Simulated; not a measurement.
# SnO2: a line through an energy map, part 2 of 2

How does the energy of SnO₂ (Fd-3m, No. 227; 12 atoms in the cell) vary with shift of Sn1 along [0 0 1], at shift of Sn1 along [1 0 0] = −0.528 Å?

DFT LDA, scalar-relativistic, plane waves, PAW. The steps go on from the part before.

**11. Grid point (−0.528 Å, 0.528 Å)**

input.yaml

```yaml
crystal:
  lattice:
    - [0.0, 4.4289551266, 4.4289551266]
    - [4.4289551266, 0.0, 4.4289551266]
    - [4.4289551266, 4.4289551266, 0.0]
  atoms:
    - { symbol: Sn, position: [0.2442154774, 0.125, 0.5057845226] }
    - { symbol: Sn, position: [0.625, 0.125, 0.125] }
    - { symbol: Sn, position: [0.125, 0.625, 0.125] }
    - { symbol: Sn, position: [0.125, 0.125, 0.125] }
    - { symbol: O, position: [0.8907311159, 0.8907311159, 0.8907311159] }
    - { symbol: O, position: [0.8907311159, 0.3278066522, 0.8907311159] }
    - { symbol: O, position: [0.8907311159, 0.8907311159, 0.3278066522] }
    - { symbol: O, position: [0.3278066522, 0.8907311159, 0.8907311159] }
    - { symbol: O, position: [0.9221933478, 0.3592688841, 0.3592688841] }
    - { symbol: O, position: [0.3592688841, 0.3592688841, 0.9221933478] }
    - { symbol: O, position: [0.3592688841, 0.9221933478, 0.3592688841] }
    - { symbol: O, position: [0.3592688841, 0.3592688841, 0.3592688841] }
basis:
  ecutwfc: 420
kpoints:
  mp_grid: { grid: [6, 6, 6] }
hamiltonian:
  xc: lda
  pseudopotentials: { kind: paw, paw: { folder: soft_1 } }
scf:
  occupations: { method: gaussian, width: 0.05 }
output:
  forces: true
  stress: true
  eigenvalues: true
```

The run is started by

```
> dft run input.yaml --threads 4 --pin off --max-ram 8192MiB --backend cpu --events-out ev --progress --plain --runs-dir out
```

The log of the run:

```text
[... 41 lines left out ...]
SCF 1 converged in 12 iterations: F = -27947.593503 eV  dr2 = 6.42e-8
SCF converged after 12 iterations
Free energy (F): -27947.593503 eV
Harris-Foulkes:  -27947.593503 eV  (|F-HF|=2.79e-8)
Internal energy: -27947.593444 eV  (E = F + TS)
E sigma→0 (E₀):  -27947.593474 eV
Entropy (-TS):   -0.000060 eV (-0.005 meV/atom)
Fermi energy:    7.056469 eV
--- Per-component energies (eV) ---
  E_band       = -611.891103
  E_kinetic    = 2044.397752
  E_local      = -9855.714787  (includes V_loc(G=0)·N_el)
  E_nonlocal   = 1043.849757
  E_hartree    = 4441.415736
  E_xc         = -1063.851551
  E_vxc        = -1050.538334  (∫ρ·V_xc dr)
  E_paw        = -18131.551346  (= ΣΔE_a)
  E_vpaw       = -1676.728968  (= ΣTr[D̂ρ^β])
  E_aug_tail   = 0.007483  (compensation charges beyond the density's cutoff)
  E_ewald      = -6428.621423
  E_core_change = 2.474936  (= ΣΔE_core)
  E_smearing   = -0.000060  (= −TS)
  E_closure    = -0.000000  (closes the sum)
  Σ components = -27947.593503   (vs F -27947.593503, Δ=0.00e0)
--- Forces (eV/Å), atoms counted from 1 ---
  atom   1  Sn    22.37154672     6.82238034   -22.37154672
  atom   2  Sn    -8.74228615     0.07234222     8.74228615
  atom   3  Sn     0.69105279    -4.44650089     1.45803444
  atom   4  Sn    -1.45803444    -4.44650089    -0.69105279
  atom   5  O      0.31680505     0.67804343    -0.34368034
  atom   6  O      0.34368034     0.67804343    -0.31680505
  atom   7  O      0.47752866     0.53859000    -0.47752866
  atom   8  O     -0.41722112    -0.00176324     0.41722112
  atom   9  O     -0.66667430     1.18758511     0.66667430
  atom  10  O      0.24767482     0.86739526    -0.24767482
  atom  11  O    -17.56512486    -0.97482113    -4.40101239
  atom  12  O      4.40101239    -0.97482113    17.56512486
  max |Σ_I F_I| component: 4.01e-5 eV/Å
--- Stress (GPa, compression-positive) ---
       32.229339       1.219341       9.222223
        1.219341       0.363010      -1.219341
        9.222223      -1.219341      32.229339
  P = ⅓ Tr σ = 21.6072 GPa (216.072 kbar)
--- Band table (eV; the first three rows and the last of 68) ---
  k-point 0: bands = ["-18.2241", "-17.6991", "-15.8535", "-15.3169", "-15.1571", "-15.0650", "-14.6792", "-14.6553", "-14.4333", "-14.3698", "-14.3213", "-14.2317", "-14.1189", "-14.0665", "-13.9930", "-13.9865", "-13.9150", "-13.8928", "-13.8643", "-13.7930", "-13.0617", "-11.2828", "-10.7215", "-10.6717", "-10.4582", "-9.0419", "-8.5979", "-8.4489", "-2.1110", "-1.2766", "-0.9889", "-0.2194", "0.1350", "0.7945", "2.1838", "2.2023", "2.4296", "2.5601", "2.7098", "3.4585", "3.8085", "3.8734", "4.1615", "4.7805", "4.8807", "5.0659", "5.4764", "5.4779", "5.7746", "5.9022", "6.4347", "6.9706", "7.1209", "10.5068", "10.9185", "11.0131", "11.1355", "11.7970", "12.2892", "13.5882"]
  k-point 1: bands = ["-18.2224", "-17.6973", "-15.8479", "-15.3220", "-15.1429", "-15.0638", "-14.6855", "-14.6558", "-14.4375", "-14.3699", "-14.3274", "-14.2394", "-14.1202", "-14.0653", "-13.9936", "-13.9858", "-13.9159", "-13.8935", "-13.8658", "-13.7933", "-13.0508", "-11.2789", "-10.8127", "-10.6429", "-10.3859", "-9.0600", "-8.6076", "-8.4811", "-2.0325", "-1.2378", "-0.8866", "-0.1758", "0.2181", "0.8456", "2.1405", "2.1440", "2.3929", "2.5285", "2.7274", "3.3566", "3.7272", "3.7899", "4.1473", "4.6761", "4.8660", "5.0564", "5.3235", "5.4413", "5.6769", "5.7022", "6.4220", "6.9623", "7.6034", "10.5658", "11.0361", "11.0391", "11.2674", "11.9794", "12.4953", "13.6529"]
  k-point 2: bands = ["-18.2191", "-17.6937", "-15.8364", "-15.3301", "-15.1169", "-15.0615", "-14.6982", "-14.6576", "-14.4447", "-14.3702", "-14.3423", "-14.2520", "-14.1228", "-14.0628", "-13.9948", "-13.9844", "-13.9179", "-13.8953", "-13.8686", "-13.7939", "-13.0279", "-11.2662", "-10.9691", "-10.5836", "-10.2569", "-9.1286", "-8.6112", "-8.5472", "-1.8714", "-1.1572", "-0.6654", "-0.0468", "0.4084", "0.9428", "1.9312", "1.9317", "2.3840", "2.4654", "2.7662", "3.1301", "3.6012", "3.7470", "4.1448", "4.5293", "4.8178", "4.8487", "5.1270", "5.3613", "5.4530", "5.5143", "6.3959", "6.9448", "8.4601", "10.5771", "11.0410", "11.2796", "11.4233", "12.5712", "12.9582", "13.8257"]
  k-point 67: bands = ["-18.2150", "-17.6884", "-15.8559", "-15.2605", "-15.0725", "-14.8589", "-14.7026", "-14.6305", "-14.6231", "-14.3924", "-14.3248", "-14.3181", "-14.1786", "-14.1279", "-14.0334", "-14.0011", "-13.9350", "-13.9293", "-13.8735", "-13.8007", "-12.9631", "-11.3681", "-10.6249", "-10.5563", "-10.2651", "-9.1473", "-8.8952", "-8.5408", "-1.3180", "-1.0175", "-0.7493", "0.0536", "0.6520", "0.9907", "1.8165", "1.8536", "2.0194", "2.5414", "2.8883", "3.2213", "3.3411", "3.6695", "3.8765", "4.0817", "4.7130", "4.7737", "4.9918", "5.1265", "5.5288", "5.5919", "5.9228", "6.9191", "9.3612", "10.2216", "11.3693", "11.6138", "12.8137", "13.0929", "13.7020", "13.7119"]
```

It took 17 s on 4 threads of AMD EPYC 7R43 (Zen 3), shared host; peak memory 0.83 GiB.

That is 10.4 eV from the zero.

**12. The line in numbers**

What follows sums up all 2 parts.

| shift of Sn1 along [0 0 1] (Å) | step | energy (eV) | slope (eV per Å) | pressure (GPa) | band gap on the k-mesh (eV) | largest force on an atom (eV/Å) |
| --- | --- | --- | --- | --- | --- | --- |
| −0.880 | – | 14.0 | −47 | 21.8 | 0.08 | 52 |
| −0.704 | – | 7.9 | −24 | 13.7 | 0.39 | 24 |
| −0.528 | 3 | 5.2 | −9 | 9.5 | 0.77 | 13 |
| −0.352 | 6 | 4.4 | −1 | 8.3 | 0.93 | 18 |
| −0.176 | 7 | 4.7 | 3 | 8.9 | 0.95 | 25 |
| 0.000 | 8 | 5.3 | 4 | 10.5 | 0.88 | 29 |
| 0.176 | 9 | 6.2 | 6 | 12.7 | 0.71 | 31 |
| 0.352 | 10 | 7.6 | 11 | 16.0 | 0.45 | 30 |
| 0.528 | 11 | 10.4 | 22 | 21.6 | 0.15 | 32 |
| 0.704 | – | 16.1 | 45 | 30.6 | 0.00 | 48 |
| 0.880 | – | 27.5 | 90 | 46.4 | 0.00 | 91 |

Energies count from the relaxed crystal. Rows without a step come from runs not printed here or follow by symmetry. Slopes come from the forces (and the stress, where the cell changes), not from differences of energies.

```
                                              run                                       outcome
step 4, run with total_charge -4 (against step 3)  converged, 10 SCF cycles; not a sound result
```

**Reading.** Along the line the energy is lowest at −0.352 Å, 4.4 eV from the zero. Energies and slopes round the minimum, fitted together, put the minimum at −0.3282 Å, with a curvature of about 28 eV per Å². The well is lopsided: two grid steps out, the energy rises by 3.5 eV towards smaller values and 0.9 eV towards larger ones. The highest point computed, at 0.880 Å, lies 23.1 eV above the lowest. The gap on the mesh reads zero on part of the line; semilocal functionals close small gaps early. This is one cut through a surface in two coordinates; the map's lowest point lies off it. The host is rigid and the atom is kept to this plane, so wells and barriers of the map are not those of diffusion. The gap on the mesh closes on part of the grid. Where forces pass 15 eV/Å atoms stand far too close, the PAW spheres overlap strongly and those numbers are rough.
